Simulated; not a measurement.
**Ge2H+ (triplet): one geometry, many settings**

Aim: run Ge2H+ (triplet) at one geometry under a spread of methods and options, and see what each costs and gives.

Program: an electronic-structure code, Gaussian basis. Level of theory: the settings change from run to run. These are calculated values, not measurements.

23 further runs of the same task are left out: 10 that didn't finish, 13 set aside as unsound or not needed.

### Step 1. The system

The geometry is a PBE0/def2-TZVP stationary point (not a proven minimum) of the parent state, kept for this charge and spin. No spin-orbit coupling is included. The filled d shell of Ge may be among the frozen orbitals whatever the setting's name suggests; the logs give the count.

3 atoms, charge 1, spin multiplicity 3.

Atoms are counted from 1 here; the program's logs count them from 0.

Bond lengths: Ge1–Ge2 2.463 Å, Ge1–H3 1.593 Å. Angles: Ge2–Ge1–H3 107.0°.

### Step 2. CASSCF(4,5)/cc-pVDZ

File in.yaml:

```yaml
crystal:
  periodic: [false, false, false]
  atoms:
    - {symbol: Ge, position_ang: [0.000000, -0.042268, 1.219169]}
    - {symbol: Ge, position_ang: [0.000000, 0.021899, -1.243104]}
    - {symbol: H, position_ang: [0.000000, 1.467966, 1.724950]}
basis:
  gaussian: {orbitals: cc-pVDZ, point_charges: [{charge: -1.00, position_ang: [4.034, 0.581, 0.621]}]}
total_charge: 1
magnetization: {spin_polarized: false, initial_magnetization: 2}
correlation: {active_space: {window: {electrons: 4, orbitals: 5}, states: [{multiplicity: 3, weights: [1, 1, 0.5, 1]}], root: 1}}
scf: {lower_state_search: off}
output: {forces: true}
```

Run with:

```bash
dft run in.yaml --threads 1 --pin off --events-out ev --progress --plain --max-ram 2393MiB
```

What it wrote:

```text
Functional definition: HF
  name "HF"
  cite "Fock, Z. Phys. 61, 126 (1930) doi:10.1007/BF01340294"
  parent pbe
  exchange = exact_x
  correlation = 0
these checks for a lower state are left out or cut short: stability, starts, cluster_reference, orbital_swaps, neighbouring_geometries, increment
1166 factors; integrals over basis functions are off by at most 1.4e-7 eV
mean field evaluation 1: about -112955.3215 eV, gradient 8.6e0 eV
mean field evaluation 2: about -112955.3406 eV, gradient 8.6e0 eV
mean field evaluation 4: about -112956.1142 eV, gradient 1.5e0 eV
mean field evaluation 8: about -112956.2136 eV, gradient 2.4e-1 eV
mean field -112956.21817717 eV, -4151.0644535363 hartree, gradient 2.4e-6 eV, S^2 2.000000; 0 other end points of the search recorded, 0 dependent functions left out
reference -112956.21817717 eV, -4151.0644535363 hartree; 33, 31 occupied and 26, 28 virtual orbitals, 1166 factors
state -112956.67911304 eV, -4151.0813926171 hartree
state -112955.74549286 eV, -4151.0470827085 hartree
state -112955.18417649 eV, -4151.0264547124 hartree
state -112954.56616511 eV, -4151.0037432131 hartree
the calculation of the forces begins
Total energy: -112955.74549286 eV, -4151.0470827085 hartree
Atom 0 at     0.000000    -0.042268     1.219169 Å, force     0.663154     0.393053     2.680472 eV/Å
Atom 1 at     0.000000     0.021899    -1.243104 Å, force     0.367477     0.212168    -2.299725 eV/Å
Atom 2 at     0.000000     1.467966     1.724950 Å, force    -0.062503    -0.438087    -0.292166 eV/Å
Dipole moment:     0.221532     0.028165     0.141011 e Å
Checks for a lower state left out: stability, starts, cluster_reference, orbital_swaps, neighbouring_geometries, increment
```

It took 5.5 s on 1 thread of Arm Neoverse V2, shared host.

From the report: 100 determinants; active occupations (of the averaged states) 1.80, 1.00, 0.54, 0.45, 0.21.

### Step 3. CCSDT(Q) on ROHF/6-31G

File in.yaml:

```yaml
crystal:
  periodic: [false, false, false]
  atoms:
    - {symbol: Ge, position_ang: [0.000000, -0.042268, 1.219169]}
    - {symbol: Ge, position_ang: [0.000000, 0.021899, -1.243104]}
    - {symbol: H, position_ang: [0.000000, 1.467966, 1.724950]}
basis:
  gaussian: {orbitals: 6-31G}
total_charge: 1
magnetization: {spin_polarized: false, initial_magnetization: 2}
correlation: {method: ccsdt_q, electrons: outside_noble_gas}
```

Launched as before.

What it wrote, cut to the lines that bear on the results:

```text
Functional definition: HF
  name "HF"
  cite "Fock, Z. Phys. 61, 126 (1930) doi:10.1007/BF01340294"
  parent pbe
[...]
919 factors; integrals over basis functions are off by at most 6.7e-8 eV
[...]
mean field -112935.94935218 eV, -4150.3195879567 hartree, gradient 8.9e-7 eV, S^2 2.000000; 16 other end points of the search recorded, 0 dependent functions left out
[...]
determinant -112935.94935218 eV, -4150.3195879567 hartree, with singles and doubles -112938.63686729 eV, -4150.4183523154 hartree
determinant -112935.20112387 eV, -4150.2920910735 hartree, with singles and doubles -112937.50757478 eV, -4150.3768515809 hartree
determinant -112934.16992511 eV, -4150.2541952179 hartree, with singles and doubles -112936.96947838 eV, -4150.3570769030 hartree
determinant -112933.85337382 eV, -4150.2425621726 hartree, with singles and doubles -112936.34695921 eV, -4150.3341997455 hartree
determinant -112933.24528903 eV, -4150.2202154687 hartree, with singles and doubles -112936.48753011 eV, -4150.3393656307 hartree
determinant -112933.11240663 eV, -4150.2153321308 hartree, with singles and doubles -112936.36282408 eV, -4150.3347827689 hartree
determinant -112933.06293191 eV, -4150.2135139683 hartree, with singles and doubles -112936.17675480 eV, -4150.3279448489 hartree
28 core orbitals not correlated: weight in the atoms' cores, before any rotation towards them, 0.999 or more for the frozen orbitals, at most 0.001 for the correlated occupied ones
reference -112935.94935218 eV, -4150.3195879567 hartree; 5, 3 occupied and 27, 29 virtual orbitals, 919 factors
second order -1.85477022 eV of doubles, -0.06479361 eV of singles
cycle   1  -2.34283066 eV  change   -4.2e-1 eV  update   9.2e-2
[...]
cycle  23  -2.82151536 eV  change   -1.8e-7 eV  update   3.5e-7
perturbative correction -0.00715092 eV, -0.0002627913 hartree
Total energy: -112938.77801845 eV, -4150.4235395249 hartree
```

It took 25 s on 1 thread of Arm Neoverse V2, shared host.

From the report: correlation -2.8287 eV; T1 0.071; largest double amplitude 0.10.

### Step 4. CCSD(T) on UHF/6-31G*

File in.yaml:

```yaml
crystal:
  periodic: [false, false, false]
  atoms:
    - {symbol: Ge, position_ang: [0.000000, -0.042268, 1.219169]}
    - {symbol: Ge, position_ang: [0.000000, 0.021899, -1.243104]}
    - {symbol: H, position_ang: [0.000000, 1.467966, 1.724950]}
basis:
  gaussian: {orbitals: "6-31G*"}
total_charge: 1
magnetization: {spin_polarized: true, initial_magnetization: 2}
correlation: {method: ccsd_t, electrons: outside_noble_gas}
output: {forces: true}
```

Launched as before.

What it wrote, cut to the lines that bear on the results:

```text
Functional definition: HF
  name "HF"
  cite "Fock, Z. Phys. 61, 126 (1930) doi:10.1007/BF01340294"
  parent pbe
[...]
652 factors; integrals over basis functions are off by at most 1.0e-3 eV
[...]
mean field -112939.11056595 eV, -4150.4357604199 hartree, gradient 5.4e-6 eV, S^2 2.080100; 12 other end points of the search recorded, 0 dependent functions left out
determinant -112939.11056595 eV, -4150.4357604199 hartree, with singles and doubles -112942.88303687 eV, -4150.5743961692 hartree
determinant -112938.32375232 eV, -4150.4068455524 hartree, with singles and doubles -112941.84703187 eV, -4150.5363236877 hartree
determinant -112936.79338552 eV, -4150.3506056100 hartree, with singles and doubles -112940.50978759 eV, -4150.4871808670 hartree
determinant -112936.67782272 eV, -4150.3463587551 hartree, with singles and doubles -112940.42465305 eV, -4150.4840522303 hartree
[...]
28 core orbitals not correlated: weight in the atoms' cores, before any rotation towards them, 1.000 or more for the frozen orbitals, at most 0.000 for the correlated occupied ones
reference -112939.11056595 eV, -4150.4357604199 hartree; 5, 3 occupied and 39, 41 virtual orbitals, 652 factors
second order -2.81249542 eV of doubles, -0.00000000 eV of singles
cycle   1  -3.76502391 eV  change   -5.5e-2 eV  update   1.5e-2
[...]
cycle  17  -3.77544971 eV  change   -1.5e-8 eV  update   2.6e-7
perturbative correction -0.16020595 eV, -0.0058874599 hartree
[...]
Total energy: -112943.04622160 eV, -4150.5803930976 hartree
Atom 0 at     0.000000    -0.042268     1.219169 Å, force    -0.000000     0.139327     0.046300 eV/Å
Atom 1 at     0.000000     0.021899    -1.243104 Å, force     0.000000    -0.056121    -0.114812 eV/Å
Atom 2 at     0.000000     1.467966     1.724950 Å, force     0.000000    -0.083206     0.068512 eV/Å
Dipole moment:    -0.000000     0.063132    -0.086604 e Å
```

It took 23 s on 1 thread of Arm Neoverse V2, shared host.

From the report: ⟨S²⟩ of the determinant 2.080 (pure triplet: 2.00); correlation -3.9357 eV; T1 0.048; largest double amplitude 0.08.

### Step 5. CCSD on UHF/aug-cc-pVDZ

Edit in.yaml of step 4 so:

```diff
@@ -7,6 +7,6 @@
 basis:
-  gaussian: {orbitals: "6-31G*"}
+  gaussian: {orbitals: aug-cc-pVDZ}
 total_charge: 1
 magnetization: {spin_polarized: true, initial_magnetization: 2}
-correlation: {method: ccsd_t, electrons: outside_noble_gas}
+correlation: {method: ccsd, electrons: outside_noble_gas}
 output: {forces: true}
```

Launched as before.

What it wrote, cut to the lines that bear on the results:

```text
Functional definition: HF
  name "HF"
  cite "Fock, Z. Phys. 61, 126 (1930) doi:10.1007/BF01340294"
  parent pbe
[...]
903 factors; integrals over basis functions are off by at most 7.2e-4 eV
[...]
mean field -112953.06791866 eV, -4150.9486836714 hartree, gradient 1.9e-6 eV, S^2 2.082749; 9 other end points of the search recorded, 0 dependent functions left out
determinant -112953.06791866 eV, -4150.9486836714 hartree, with singles and doubles -112957.12051218 eV, -4151.0976137362 hartree
determinant -112952.25053891 eV, -4150.9186455196 hartree, with singles and doubles -112956.07383375 eV, -4151.0591490137 hartree
determinant -112950.71701858 eV, -4150.8622896870 hartree, with singles and doubles -112954.71507999 eV, -4151.0092157339 hartree
28 core orbitals not correlated: weight in the atoms' cores, before any rotation towards them, 1.000 or more for the frozen orbitals, at most 0.000 for the correlated occupied ones
reference -112953.06791866 eV, -4150.9486836714 hartree; 5, 3 occupied and 48, 50 virtual orbitals, 903 factors
second order -3.05786864 eV of doubles, -0.00000000 eV of singles
cycle   1  -4.04048949 eV  change   -6.5e-2 eV  update   1.6e-2
[...]
cycle  17  -4.04939780 eV  change    7.4e-8 eV  update   2.7e-7
[...]
Total energy: -112957.11731646 eV, -4151.0974962959 hartree
Atom 0 at     0.000000    -0.042268     1.219169 Å, force     0.000000     0.302627     0.231263 eV/Å
Atom 1 at     0.000000     0.021899    -1.243104 Å, force     0.000000    -0.034780    -0.207064 eV/Å
Atom 2 at     0.000000     1.467966     1.724950 Å, force     0.000000    -0.267846    -0.024199 eV/Å
Dipole moment:     0.000000     0.015828    -0.098035 e Å
```

Wall time 32 s (1 thread of Arm Neoverse V2, shared host).

From the report: ⟨S²⟩ of the determinant 2.083 (pure triplet: 2.00); correlation -4.0494 eV; T1 0.045; largest double amplitude 0.08.

### Step 6. CCSD on UHF/cc-pVDZ

Edit in.yaml of step 5 so:

```diff
@@ -7,3 +7,3 @@
 basis:
-  gaussian: {orbitals: aug-cc-pVDZ}
+  gaussian: {orbitals: cc-pVDZ}
 total_charge: 1
```

Launched as before.

What it wrote, cut to the lines that bear on the results:

```text
Functional definition: HF
  name "HF"
  cite "Fock, Z. Phys. 61, 126 (1930) doi:10.1007/BF01340294"
  parent pbe
[...]
700 factors; integrals over basis functions are off by at most 1.2e-3 eV
[...]
mean field -112952.98684884 eV, -4150.9457044106 hartree, gradient 2.2e-6 eV, S^2 2.080367; 9 other end points of the search recorded, 0 dependent functions left out
determinant -112952.98684884 eV, -4150.9457044106 hartree, with singles and doubles -112956.94777287 eV, -4151.0912656838 hartree
determinant -112952.17997267 eV, -4150.9160522582 hartree, with singles and doubles -112955.90857066 eV, -4151.0530757068 hartree
determinant -112950.65691477 eV, -4150.8600809127 hartree, with singles and doubles -112954.55309461 eV, -4151.0032628808 hartree
28 core orbitals not correlated: weight in the atoms' cores, before any rotation towards them, 1.000 or more for the frozen orbitals, at most 0.000 for the correlated occupied ones
reference -112952.98684884 eV, -4150.9457044106 hartree; 5, 3 occupied and 26, 28 virtual orbitals, 700 factors
second order -2.97802444 eV of doubles, -0.00000000 eV of singles
cycle   1  -3.96068820 eV  change    2.4e-4 eV  update   2.8e-3
[...]
cycle  15  -3.96280409 eV  change   -2.9e-7 eV  update   2.7e-7
[...]
Total energy: -112956.94965293 eV, -4151.0913347749 hartree
Atom 0 at     0.000000    -0.042268     1.219169 Å, force    -0.000000     0.358695     0.222012 eV/Å
Atom 1 at     0.000000     0.021899    -1.243104 Å, force     0.000000    -0.039598    -0.187680 eV/Å
Atom 2 at     0.000000     1.467966     1.724950 Å, force    -0.000000    -0.319097    -0.034332 eV/Å
Dipole moment:     0.000000     0.033086    -0.098090 e Å
```

Run time: 15 s. Hardware: 1 thread of Arm Neoverse V2, shared host.

From the report: ⟨S²⟩ of the determinant 2.080 (pure triplet: 2.00); correlation -3.9628 eV; T1 0.046; largest double amplitude 0.08.

### Step 7. HF/cc-pVDZ

Edit in.yaml of step 6 so:

```diff
@@ -9,4 +9,5 @@
 total_charge: 1
-magnetization: {spin_polarized: true, initial_magnetization: 2}
-correlation: {method: ccsd, electrons: outside_noble_gas}
-output: {forces: true}
+magnetization: {spin_polarized: false, initial_magnetization: 2}
+hamiltonian: {xc: hf}
+scf: {lower_state_search: full}
+output: {orbitals: {seedname: orbitals}}
```

Launched as before.

What it wrote, cut to the lines that bear on the results:

```text
Functional definition: HF
  name "HF"
  cite "Fock, Z. Phys. 61, 126 (1930) doi:10.1007/BF01340294"
  parent pbe
[...]
700 factors; integrals over basis functions are off by at most 1.2e-3 eV
[...]
mean field -112952.77071591 eV, -4150.9377616718 hartree, gradient 2.5e-5 eV, S^2 2.000000; 8 other end points of the search recorded, 0 dependent functions left out
reference -112952.77071591 eV, -4150.9377616718 hartree; 33, 31 occupied and 26, 28 virtual orbitals, 700 factors
Total energy: -112952.77071591 eV, -4150.9377616718 hartree
```

Run time: 4.6 s. Hardware: 1 thread of Arm Neoverse V2, shared host.

### Step 8. BCCD(T) on ROHF/cc-pVDZ

Edit in.yaml of step 7 so:

```diff
@@ -10,4 +10,3 @@
 magnetization: {spin_polarized: false, initial_magnetization: 2}
-hamiltonian: {xc: hf}
-scf: {lower_state_search: full}
-output: {orbitals: {seedname: orbitals}}
+correlation: {method: bccd_t, electrons: valence}
+accuracy: high
```

The command is unchanged.

What it wrote, cut to the lines that bear on the results:

```text
Functional definition: HF
  name "HF"
  cite "Fock, Z. Phys. 61, 126 (1930) doi:10.1007/BF01340294"
  parent pbe
[...]
1170 factors; integrals over basis functions are off by at most 4.5e-9 eV
[...]
mean field -112952.77080583 eV, -4150.9377649763 hartree, gradient 2.8e-8 eV, S^2 2.000000; 17 other end points of the search recorded, 0 dependent functions left out
[...]
determinant -112952.77080583 eV, -4150.9377649763 hartree, with singles and doubles -112957.83986627 eV, -4151.1240495115 hartree
determinant -112951.95870317 eV, -4150.9079207542 hartree, with singles and doubles -112956.80039627 eV, -4151.0858496936 hartree
determinant -112950.97081852 eV, -4150.8716166629 hartree, with singles and doubles -112956.16642977 eV, -4151.0625518544 hartree
determinant -112950.46365591 eV, -4150.8529787806 hartree, with singles and doubles -112955.44760229 eV, -4151.0361354317 hartree
determinant -112950.07979257 eV, -4150.8388720632 hartree, with singles and doubles -112955.56743044 eV, -4151.0405390351 hartree
determinant -112950.02691988 eV, -4150.8369290275 hartree, with singles and doubles -112955.47872154 eV, -4151.0372790432 hartree
determinant -112949.80631188 eV, -4150.8288218332 hartree, with singles and doubles -112955.23984459 eV, -4151.0285004772 hartree
18 core orbitals not correlated: weight in the atoms' cores, before any rotation towards them, 1.000 or more for the frozen orbitals, at most 0.000 for the correlated occupied ones
reference -112952.77080583 eV, -4150.9377649763 hartree; 15, 13 occupied and 26, 28 virtual orbitals, 1170 factors
second order -4.07427971 eV of doubles, -0.09569798 eV of singles
cycle   1  -5.06478903 eV  change    4.3e-3 eV  update   1.5e-2
[...]
cycle  27  -5.05549050 eV  change  -8.2e-10 eV  update   3.3e-9
perturbative correction -0.24269381 eV, -0.0089188329 hartree
Total energy: -112958.06899014 eV, -4151.1324696585 hartree
```

It took 30 s on 1 thread of Arm Neoverse V2, shared host.

From the report: correlation -5.2982 eV; largest double amplitude 0.08.

### Step 9. CASSCF(2,10)/6-31G

Edit in.yaml of step 8 so:

```diff
@@ -7,6 +7,7 @@
 basis:
-  gaussian: {orbitals: cc-pVDZ}
+  gaussian: {orbitals: 6-31G}
 total_charge: 1
 magnetization: {spin_polarized: false, initial_magnetization: 2}
-correlation: {method: bccd_t, electrons: valence}
+correlation: {active_space: {window: {electrons: 2, orbitals: 10}, states: [{multiplicity: 3, weights: [1, 1, 1, 1]}], root: 1}}
 accuracy: high
+output: {forces: true}
```

The command is unchanged.

What it wrote, cut to the lines that bear on the results:

```text
Functional definition: HF
  name "HF"
  cite "Fock, Z. Phys. 61, 126 (1930) doi:10.1007/BF01340294"
  parent pbe
[...]
914 factors; integrals over basis functions are off by at most 3.6e-9 eV
[...]
mean field -112935.94935227 eV, -4150.3195879598 hartree, gradient 2.3e-8 eV, S^2 2.000000; 12 other end points of the search recorded, 0 dependent functions left out
reference -112935.94935227 eV, -4150.3195879598 hartree; 33, 31 occupied and 27, 29 virtual orbitals, 914 factors
state -112936.13210201 eV, -4150.3263038892 hartree
state -112935.20148107 eV, -4150.2921042005 hartree
state -112934.48314400 eV, -4150.2657057999 hartree
state -112933.83839974 eV, -4150.2420118854 hartree
[...]
Total energy: -112935.20148107 eV, -4150.2921042005 hartree
Atom 0 at     0.000000    -0.042268     1.219169 Å, force    -0.000000     0.409938     2.825520 eV/Å
Atom 1 at     0.000000     0.021899    -1.243104 Å, force     0.000000    -0.020208    -2.848995 eV/Å
Atom 2 at     0.000000     1.467966     1.724950 Å, force     0.000000    -0.389730     0.023475 eV/Å
Dipole moment:     0.000000    -0.006151     0.166076 e Å
```

Wall time 43 s (1 thread of Arm Neoverse V2, shared host).

From the report: 100 determinants; active occupations (of the averaged states) 0.68, 0.54, 0.45, 0.32, 0.00, 0.00, 0.00, 0.00, 0.00, 0.00.

### Step 10. BCCD on UHF/cc-pVDZ

File in.yaml:

```yaml
crystal:
  periodic: [false, false, false]
  atoms:
    - {symbol: Ge, position_ang: [0.000000, -0.042268, 1.219169]}
    - {symbol: Ge, position_ang: [0.000000, 0.021899, -1.243104]}
    - {symbol: H, position_ang: [0.000000, 1.467966, 1.724950]}
basis:
  gaussian: {orbitals: cc-pVDZ}
total_charge: 1
magnetization: {spin_polarized: true, initial_magnetization: 2}
correlation: {method: bccd, electrons: outside_noble_gas}
```

Same command.

What it wrote, cut to the lines that bear on the results:

```text
Functional definition: HF
  name "HF"
  cite "Fock, Z. Phys. 61, 126 (1930) doi:10.1007/BF01340294"
  parent pbe
[...]
700 factors; integrals over basis functions are off by at most 1.2e-3 eV
[...]
mean field -112952.98684884 eV, -4150.9457044106 hartree, gradient 2.2e-6 eV, S^2 2.080367; 9 other end points of the search recorded, 0 dependent functions left out
determinant -112952.98684884 eV, -4150.9457044106 hartree, with singles and doubles -112956.94777287 eV, -4151.0912656838 hartree
determinant -112952.17997267 eV, -4150.9160522582 hartree, with singles and doubles -112955.90857066 eV, -4151.0530757068 hartree
determinant -112950.65691477 eV, -4150.8600809127 hartree, with singles and doubles -112954.55309461 eV, -4151.0032628808 hartree
28 core orbitals not correlated: weight in the atoms' cores, before any rotation towards them, 1.000 or more for the frozen orbitals, at most 0.000 for the correlated occupied ones
reference -112952.98684884 eV, -4150.9457044106 hartree; 5, 3 occupied and 26, 28 virtual orbitals, 700 factors
second order -2.97802444 eV of doubles, -0.00000000 eV of singles
cycle   1  -3.95508392 eV  change    5.8e-3 eV  update   1.7e-2
[...]
cycle  13  -3.94504086 eV  change   -7.4e-7 eV  update   8.9e-6
Total energy: -112956.93188970 eV, -4151.0906819880 hartree
```

Wall time 13 s (1 thread of Arm Neoverse V2, shared host).

From the report: ⟨S²⟩ of the determinant 2.080 (pure triplet: 2.00); correlation -3.9450 eV; largest double amplitude 0.08.

### Step 11. The runs in one table

Where basis and cores are those of an earlier UCCSDT(Q)/cc-pVDZ run (-112957.1754 eV), and the state is the same kind, the miss against it is given.

```
                                                                    level         correlated  functions   energy (eV)  from UCCSDT(Q) (meV)   time
CASSCF(4,5)/cc-pVDZ (excited root 1 of an average, beside a point charge)                            59  -112955.7455                        5.5 s
                                                   CCSDT(Q) on ROHF/6-31G  outside noble gas         60  -112938.7780                         25 s
                                                    CCSD(T) on UHF/6-31G*  outside noble gas         72  -112943.0462                         23 s
                                                  CCSD on UHF/aug-cc-pVDZ  outside noble gas         81  -112957.1173                         32 s
                                                      CCSD on UHF/cc-pVDZ  outside noble gas         59  -112956.9497                 225.7   15 s
                                                               HF/cc-pVDZ                            59  -112952.7707                4404.7  4.6 s
                                                  BCCD(T) on ROHF/cc-pVDZ            valence         59  -112958.0690                         30 s
                        CASSCF(2,10)/6-31G (excited root 1 of an average)                            60  -112935.2015                         43 s
                                                      BCCD on UHF/cc-pVDZ  outside noble gas         59  -112956.9319                 243.5   13 s
```

### Step 12. Outcome

```
quantity                                                    value
    runs                                                        9
quickest                                        HF/cc-pVDZ, 4.6 s
 slowest  CASSCF(2,10)/6-31G (excited root 1 of an average), 43 s
```

Total energies in different bases, with other cores or another treatment of relativity can't be set against each other. CASSCF(2,10)/6-31G (excited root 1 of an average) took 9 times as long as HF/cc-pVDZ; the jobs differ in more than the method. Among the correlated runs with a miss given, it spans +226 to +243 meV. Hartree-Fock, CASSCF and CASCI lack dynamic correlation by design.
